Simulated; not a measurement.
**TiCrP2 under changes of volume**

One of the cells (14.839 Å³/atom); the others are scaled copies at fixed shape and fractional positions:

```
CELL_PARAMETERS angstrom
3.45323 0.00000 0.00000
-1.72662 2.99059 0.00000
0.00000 0.00000 5.74769
ATOMIC_POSITIONS crystal
Cr 0.00000 0.00000 0.50000
Ti 0.00000 0.00000 0.00000
P 0.66667 0.33333 0.73385
P 0.33333 0.66667 0.26615
```

The cell comes from a database or a generator and needn't be the stable form of this composition.

* Program: an electronic-structure code
* Functional: r2SCAN
* Potentials or basis: built-in PAW
* Cutoff: 500 eV (not typed: the program's choice for these potentials)
* k mesh: 9 × 9 × 5
* Occupations: fermi-dirac, width 0.05 eV
* Spin: collinear spin, ferromagnetic start
* Starting moments: [3.0, 1.0, 0.0, 0.0] μB

```tsv
volume (Å³/atom)	energy over the lowest point (meV/atom)	pressure (GPa)	moment (μB per cell)	largest force (eV/Å)
13.949	?	?	?	?
14.246	24.64	9.3	2.65	0.208
14.543	10.73	5.9	2.69	0.233
14.839	2.72	2.9	2.73	0.258
15.136	0.00	0.2	2.77	0.283
15.433	2.04	-2.2	2.81	0.308
15.730	8.37	-4.4	2.86	0.333
```

Problem. What does the run at 13.949 Å³/atom give?

Solution. Energy over the lowest point 45.09 meV/atom; pressure 13.0 GPa; moment 2.61 μB per cell; largest force 0.183 eV/Å.

Worked out: A Birch-Murnaghan fit of order 3 (a polynomial in V^(-2/3)) to the other rows has its minimum at 15.15 Å³/atom with B0 = V·E''(V) = 130 GPa and B' = 4.4 at fixed shape and positions, which overstates the stiffness. It gives 45.13 meV/atom at 13.949 Å³/atom, against the run's 45.09, and -dE/dV = 13.0 GPa, against 13.0. A straight line through the other rows of the moment, of slope 0.14 μB per Å³/atom, extrapolates to 2.61 μB, against the run's 2.61.

Energies are extrapolated to zero smearing.

Caveats: the magnetic or orbital state may not be the lowest; a cell with one magnetic atom can't hold antiferromagnetic order, which such compounds often take; the PAW data sets come from PBE, with cores solved anew for the run's functional, which leaves a small shift of forces and pressure.

Cost: 7 timed runs behind this (r2SCAN single point; inputs of 4 atoms) took 14 to 17 s of wall time each (median 16 s), on 2 threads of AMD EPYC 7R43 (Zen 3). Launch command: `dft run input.yaml --threads 2 --pin off --max-ram 5632MiB --backend cpu --events-out ev --progress --plain --runs-dir out`. The hosts were shared, so the times are rough. The program was a development build.
